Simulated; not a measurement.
# MgB2: a listed cell, distorted in several ways

A set of self-consistent runs on MgB2 under random distortions, further strains and shifts, swapped elements, distortions that keep the symmetry, to map its energy surface near the listed cell.

Computed with an electronic-structure code (DFT PBE, scalar-relativistic, plane waves, PAW, unless a step's input says otherwise).

1 further run of the same task is left out (set aside as unsound or not needed).

## Step 1: The system as given

It takes space group P6/mmm (No. 191, hexagonal). Conventional cell: a = 3.085 Å, b = 3.085 Å, c = 3.523 Å, α = 90.00°, β = 90.00°, γ = 120.00°. Mg (site symmetry 6/mmm) has 12 B at 2.51 Å as nearest neighbours. Around B (site symmetry -6m2) lie 3 B at 1.78 Å and 6 Mg at 2.51 Å.

Coordinates:

```
CELL_PARAMETERS angstrom
3.08500 0.00000 0.00000
-1.54250 2.67169 0.00000
0.00000 0.00000 3.52300
ATOMIC_POSITIONS crystal
Mg 0.00000 0.00000 0.00000
B 0.33333 0.66667 0.50000
B 0.66667 0.33333 0.50000
```

The structure comes from the Crystallography Open Database.

## Step 2: A random distortion, cell strained

What differs from the listed cell: strain xx, yy, zz, yz, xz, xy = -3.9, -3.4, -3.6, -1.0, +0.8, -0.2 %; atoms moved by 0.10 Å root mean square, at most 0.14 Å.

input.yaml

```yaml
crystal:
  lattice:
    - [2.964716528, -0.0053679012, 0.0235694054]
    - [-1.4870070029, 2.5837492421, -0.0385015925]
    - [0.02691572, -0.03523, 3.39740505]
  atoms:
    - { symbol: Mg, position: [0.0062162822, -0.0098364743, 0.0147942095] }
    - { symbol: B, position: [0.3296554521, 0.6392720109, 0.5046324156] }
    - { symbol: B, position: [0.6641282657, 0.3705644634, 0.4805762135] }
basis:
  ecutwfc: 420
kpoints:
  mp_grid: { grid: [14, 14, 12] }
hamiltonian:
  xc: pbe
scf:
  occupations: { method: gaussian, width: 0.1 }
output:
  forces: true
  stress: true
  eigenvalues: true
  populations: true
```

On the command line:

```
dft run input.yaml --threads 1 --pin off --max-ram 1331MiB --backend cpu --events-out ev --progress --plain --runs-dir out
```

Standard output, cut to the lines that bear on the results:

```text
Warning: RAYON_NUM_THREADS=1 ignored (pool sized by the plan → 1); use --threads N
[...]
Pseudopotentials: kind: paw
Pseudopotential: Mg, paw, valence charge 10, recommended cutoff 420 eV (normal), Mg.paw
Pseudopotential: B, paw, valence charge 3, recommended cutoff 420 eV (normal), B.paw
Functional definition: PBE
[...]
Crystal: 3 atoms, lattice volume = 25.993 Å³
Basis set: ecut = 420 eV, 513 PW (Γ), exchange–correlation on 40×40×48 points (8 copies of the dense FFT grid, shifted against one another)
Bands: 12, of which v1, the nominal top of the filled ones, is band 8 counted from 1 (7 counted from 0)
Symmetry: 1 space group operations
Space group: P1 (ITA 1), of the structure as read, at distance tolerance 3.0e-5 Å
k-points: 1180 of 2352 (time reversal used)
[...]
SCF iter   1: F=—  HF=-2235.566861 eV  |F-HF|=—  |Δ(HF+E_count)|=         —  Δρ=3.00e-3  dr2=1.77e-3  ethr=1.77e-3  ⟨swp⟩=5.0  Hψ=77555  notcnv=0
[...]
SCF iter   6: F=-2235.567104 eV  HF=-2235.567104 eV  |F-HF|=6.91e-8  |Δ(HF+E_count)|=   2.29e-7  Δρ=1.89e-5  dr2=3.57e-8  ethr=6.25e-10  ⟨swp⟩=3.3  Hψ=54612  notcnv=0
[...]
SCF converged after 6 iterations
Free energy (F): -2235.567104 eV
[...]
E sigma→0 (E₀):  -2235.565854 eV
Entropy (-TS):   -0.002500 eV (-0.833 meV/atom)
Fermi energy:    10.579043 eV
[...]
--- Forces (eV/Å), atoms counted from 1 ---
  atom   1  Mg    -0.23065286     0.21388200    -0.75515884
  atom   2  B     -2.07996152     1.77925457    -0.40251466
  atom   3  B      2.31062665    -1.99315046     1.15761266
[...]
--- Stress (GPa, compression-positive) ---
       32.091772      -5.555805      -1.177413
       -5.555804      21.286230       1.527478
       -1.177413       1.527478      17.760028
  P = ⅓ Tr σ = 23.7127 GPa (237.127 kbar)
--- Band table (eV; the first three rows and the last of 1180) ---
  k-point 0: bands = ["-64.4005", "-31.1453", "-31.1383", "-31.1334", "-2.6056", "7.3020", "9.6841", "12.1441", "12.5827", "15.5932", "18.7690", "19.8454"]
[...]
--- Löwdin populations: 3 sites ---
  site symbol       q [e]
     0     Mg      8.3133
     1      B      3.8019
     2      B      3.8135
  spilling = 0.004456 (of n_electrons = 16.000000)
```

It took 33 s on 1 thread of an x86-64 CPU, shared host; peak memory 0.75 GiB.

Site by site:

```
atom  Löwdin electrons
 Mg1              8.31
  B2              3.80
  B3              3.81
```

## Step 3: A distortion of lower symmetry

Against the listed cell: strain xx, yy, zz, yz, xz, xy = +0.9, +0.4, +2.2, +0.0, +0.0, -0.5 %; atoms moved by 0.06 Å root mean square, at most 0.07 Å.

input.yaml

```yaml
crystal:
  lattice:
    - [3.1141848122, -0.0152707535, 0.0]
    - [-1.5703172666, 2.6893164752, 0.0]
    - [0.0, 0.0, 3.5990968]
  atoms:
    - { symbol: Mg, position: [-0.0220249788, -0.0220249788, 0.0] }
    - { symbol: B, position: [0.3525832829, 0.6694416958, 0.5] }
    - { symbol: B, position: [0.6694416958, 0.3525832829, 0.5] }
basis:
  ecutwfc: 420
kpoints:
  mp_grid: { grid: [14, 14, 10] }
hamiltonian:
  xc: pbe
scf:
  occupations: { method: gaussian, width: 0.1 }
output:
  forces: true
  stress: true
  eigenvalues: true
  populations: true
```

On the command line:

```
dft run input.yaml --threads 1 --pin off --max-ram 1331MiB --backend cpu --events-out ev --progress --plain --runs-dir out
```

Standard output, cut to the lines that bear on the results:

```text
Warning: crystal.lattice misses the space group found at crystal.symmetry.tolerance 1.0e-5 in a digit that the deck types, which is why this is a warning: making the lattice exact moves one of its numbers by a whole unit of that number's last typed decimal, or more. The operation that it [...]
Warning: RAYON_NUM_THREADS=1 ignored (pool sized by the plan → 1); use --threads N
[...]
Pseudopotentials: kind: paw
Pseudopotential: Mg, paw, valence charge 10, recommended cutoff 420 eV (normal), Mg.paw
Pseudopotential: B, paw, valence charge 3, recommended cutoff 420 eV (normal), B.paw
Functional definition: PBE
[...]
Crystal: 3 atoms, lattice volume = 30.056 Å³
Basis set: ecut = 420 eV, 565 PW (Γ), exchange–correlation on 48×48×50 points (8 copies of the dense FFT grid, shifted against one another)
Bands: 12, of which v1, the nominal top of the filled ones, is band 8 counted from 1 (7 counted from 0)
Symmetry: 4 space group operations
Space group: Amm2 (ITA 38), of the structure as read, at distance tolerance 3.1e-5 Å
[...]
SCF iter   6: F=-2235.955458 eV  HF=-2235.955458 eV  |F-HF|=3.73e-9  |Δ(HF+E_count)|=   2.78e-9  Δρ=3.15e-6  dr2=4.97e-9  ethr=2.82e-10  ⟨swp⟩=2.3  Hψ=14332  notcnv=0
[...]
SCF converged after 6 iterations
Free energy (F): -2235.955458 eV
[...]
E sigma→0 (E₀):  -2235.953692 eV
Entropy (-TS):   -0.003532 eV (-1.177 meV/atom)
Fermi energy:    8.851846 eV
[...]
--- Forces (eV/Å), atoms counted from 1 ---
  atom   1  Mg     0.21917199     0.37961701     0.00000000
  atom   2  B     -0.64580037     0.11977930     0.00000000
  atom   3  B      0.42663209    -0.49938988     0.00000000
[...]
--- Stress (GPa, compression-positive) ---
       -4.500917       0.234067       0.000000
        0.234067      -4.230640       0.000000
        0.000000       0.000000      -4.715136
  P = ⅓ Tr σ = -4.4822 GPa (-44.822 kbar)
--- Band table (eV; the first three rows and the last of 342) ---
  k-point 0: bands = ["-66.4510", "-33.2044", "-33.1991", "-33.1812", "-3.3572", "5.8464", "8.6990", "9.8620", "10.1979", "14.5791", "15.7586", "16.7290"]
[...]
--- Löwdin populations: 3 sites ---
  site symbol       q [e]
     0     Mg      8.3542
     1      B      3.7830
     2      B      3.7830
  spilling = 0.004986 (of n_electrons = 16.000000)
```

It took 9.7 s on 1 thread of an x86-64 CPU, shared host; peak memory 0.47 GiB.

Per atom:

```
atom  Löwdin electrons
 Mg1              8.35
  B2              3.78
  B3              3.78
```

## Step 4: A change within the space group

The change: strain xx, yy, zz, yz, xz, xy = -6.0, -6.0, +3.0, +0.0, +0.0, +0.0 %.

input.yaml

```yaml
crystal:
  lattice:
    - [2.899221963, 0.0, 0.0]
    - [-1.4496109816, 2.5107998712, 0.0]
    - [0.0, 0.0, 3.62791494]
  atoms:
    - { symbol: Mg, position: [0.0, 0.0, 0.0] }
    - { symbol: B, position: [0.3333333333, 0.6666666667, 0.5] }
    - { symbol: B, position: [0.6666666667, 0.3333333333, 0.5] }
basis:
  ecutwfc: 420
kpoints:
  mp_grid: { grid: [15, 15, 12] }
hamiltonian:
  xc: pbe
scf:
  occupations: { method: gaussian, width: 0.1 }
output:
  forces: true
  stress: true
  eigenvalues: true
```

On the command line:

```
dft run input.yaml --threads 1 --pin off --max-ram 1331MiB --backend cpu --events-out ev --progress --plain --runs-dir out
```

Standard output, cut to the lines that bear on the results:

```text
Warning: RAYON_NUM_THREADS=1 ignored (pool sized by the plan → 1); use --threads N
[...]
Pseudopotentials: kind: paw
Pseudopotential: Mg, paw, valence charge 10, recommended cutoff 420 eV (normal), Mg.paw
Pseudopotential: B, paw, valence charge 3, recommended cutoff 420 eV (normal), B.paw
Functional definition: PBE
[...]
Crystal: 3 atoms, lattice volume = 26.409 Å³
Basis set: ecut = 420 eV, 517 PW (Γ), exchange–correlation on 40×40×50 points (8 copies of the dense FFT grid, shifted against one another)
Bands: 12, of which v1, the nominal top of the filled ones, is band 8 counted from 1 (7 counted from 0)
Symmetry: 24 space group operations
Space group: P6/mmm (ITA 191), of the structure as read, at distance tolerance 3.0e-5 Å
k-points: 189 of 2700
[...]
SCF iter   1: F=—  HF=-2235.690701 eV  |F-HF|=—  |Δ(HF+E_count)|=         —  Δρ=2.07e-3  dr2=1.75e-3  ethr=1.77e-3  ⟨swp⟩=5.0  Hψ=12428  notcnv=0
[...]
SCF iter   6: F=-2235.690665 eV  HF=-2235.690665 eV  |F-HF|=7.30e-9  |Δ(HF+E_count)|=   7.24e-8  Δρ=6.14e-6  dr2=4.06e-9  ethr=3.38e-10  ⟨swp⟩=3.5  Hψ=6642  notcnv=0
[...]
SCF converged after 6 iterations
Free energy (F): -2235.690665 eV
[...]
E sigma→0 (E₀):  -2235.688892 eV
Entropy (-TS):   -0.003547 eV (-1.182 meV/atom)
Fermi energy:    10.515043 eV
[...]
--- Forces (eV/Å), atoms counted from 1 ---
  atom   1  Mg     0.00000000     0.00000000     0.00000000
  atom   2  B     -0.00000000     0.00000000     0.00000000
  atom   3  B      0.00000000    -0.00000000     0.00000000
[...]
--- Stress (GPa, compression-positive) ---
       34.920785      -0.000000       0.000000
       -0.000000      34.920785       0.000000
        0.000000       0.000000      -6.710358
  P = ⅓ Tr σ = 21.0437 GPa (210.437 kbar)
--- Band table (eV; the first three rows and the last of 189) ---
  k-point 0: bands = ["-64.8902", "-31.6306", "-31.6306", "-31.6058", "-2.6967", "6.2934", "10.7295", "11.2874", "11.2874", "18.0875", "18.0875", "21.0613"]
[...]
```

It took 2.2 s on 1 thread of an x86-64 CPU, shared host; peak memory 0.36 GiB.

## Step 5: Substitution of an element, cell strained: Mg → Be, first probe

What differs from the listed cell: Be takes all sites of Mg, and lengths are scaled by 0.913 as a first guess of the size; strain xx, yy, zz, yz, xz, xy = -0.5, -0.5, -0.5, +0.0, +0.0, +0.0 %.

input.yaml

```yaml
crystal:
  lattice:
    - [2.8013040406, 0.0, 0.0]
    - [-1.4006520204, 2.4260004629, 0.0]
    - [0.0, 0.0, 3.19902492]
  atoms:
    - { symbol: Be, position: [0.0, 0.0, 0.0] }
    - { symbol: B, position: [0.3333333333, 0.6666666667, 0.5] }
    - { symbol: B, position: [0.6666666667, 0.3333333333, 0.5] }
basis:
  ecutwfc: 420
kpoints:
  mp_grid: { grid: [9, 9, 6] }
hamiltonian:
  xc: pbe
scf:
  occupations: { method: gaussian, width: 0.1 }
output:
  forces: true
  stress: true
  eigenvalues: true
```

On the command line:

```
dft run input.yaml --threads 1 --pin off --max-ram 1331MiB --backend cpu --events-out ev --progress --plain --runs-dir out
```

Standard output, cut to the lines that bear on the results:

```text
Warning: RAYON_NUM_THREADS=1 ignored (pool sized by the plan → 1); use --threads N
[...]
Pseudopotentials: kind: paw
Pseudopotential: Be, paw, valence charge 2, recommended cutoff 420 eV (normal), Be.paw
Pseudopotential: B, paw, valence charge 3, recommended cutoff 420 eV (normal), B.paw
Functional definition: PBE
[...]
Crystal: 3 atoms, lattice volume = 21.740 Å³
Basis set: ecut = 420 eV, 431 PW (Γ), exchange–correlation on 40×40×48 points (8 copies of the dense FFT grid, shifted against one another)
Bands: 8, of which v1, the nominal top of the filled ones, is band 4 counted from 1 (3 counted from 0)
Symmetry: 24 space group operations
Space group: P6/mmm (ITA 191), of the structure as read, at distance tolerance 2.8e-5 Å
k-points: 48 of 486
[...]
SCF iter   1: F=—  HF=-403.880182 eV  |F-HF|=—  |Δ(HF+E_count)|=         —  Δρ=4.24e-3  dr2=4.52e-3  ethr=1.77e-3  ⟨swp⟩=5.2  Hψ=2888  notcnv=0
[...]
SCF iter   6: F=-403.878896 eV  HF=-403.878896 eV  |F-HF|=4.89e-12  |Δ(HF+E_count)|=  4.02e-10  Δρ=2.07e-7  dr2=3.24e-12  ethr=4.67e-12  ⟨swp⟩=1.6  Hψ=1250  notcnv=0
[...]
SCF converged after 6 iterations
Free energy (F): -403.878896 eV
[...]
E sigma→0 (E₀):  -403.877918 eV
Entropy (-TS):   -0.001956 eV (-0.652 meV/atom)
Fermi energy:    9.141675 eV
[...]
--- Forces (eV/Å), atoms counted from 1 ---
  atom   1  Be     0.00000000    -0.00000000     0.00000000
  atom   2  B     -0.00000000    -0.00000000     0.00000000
  atom   3  B      0.00000000     0.00000000     0.00000000
[...]
--- Stress (GPa, compression-positive) ---
       29.897870       0.000000       0.000000
        0.000000      29.897870       0.000000
        0.000000       0.000000     -26.922469
  P = ⅓ Tr σ = 10.9578 GPa (109.578 kbar)
--- Band table (eV; the first three rows and the last of 48) ---
  k-point 0: bands = ["-5.0967", "4.8912", "9.9755", "9.9755", "11.4196", "14.9264", "14.9264", "21.4715"]
[...]
```

Run time: 0.74 s. Hardware: 1 thread of an x86-64 CPU, shared host; peak memory 0.33 GiB.

(Part 1 of 2 ends here.)
